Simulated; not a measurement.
**MoPd: the effect of strain z**

Crystal: MoPd.

```
CELL_PARAMETERS angstrom
1.38767 0.80117 4.64477
-1.38767 0.80117 4.64477
0.00000 -1.60234 4.64477
ATOMIC_POSITIONS crystal
Pd 0.50000 0.50000 0.50000
Mo 0.00000 0.00000 0.00000
```

The cell comes from a database or a generator and needn't be the stable form of this composition.


Alike in all runs:

- Program: an electronic-structure code
- Task: single point
- Functional: PBEsol
- Potentials or basis: all-electron LAPW, scalar-relativistic
- Cutoff: 262 eV (chosen from the basis error)
- Basis error allowed: 0.001 eV/atom
- k mesh: 11 × 11 × 11
- Occupations: fermi-dirac, width 0.05 eV
- Spin: no spin polarisation

```csv
strain z,pressure (GPa)
0,?
-0.02,-5.7
0.02,-13.5
0.04,-16.4
```

Q: What does the run with strain z 0 give?

A: Pressure -9.9 GPa.

Worked out: A straight line through the other rows of the pressure, of slope -181 GPa per unit of strain z, gives -9.5 GPa, against the run's -9.9.

Time and hardware: 4 timed runs behind this (PBEsol single point; inputs of 2 atoms) took 2.1 to 2.3 min of wall time each, on one thread of Intel Xeon at 2.5 GHz (Skylake/Cascade Lake). The hosts were shared, so the times are rough. The program was a development build.
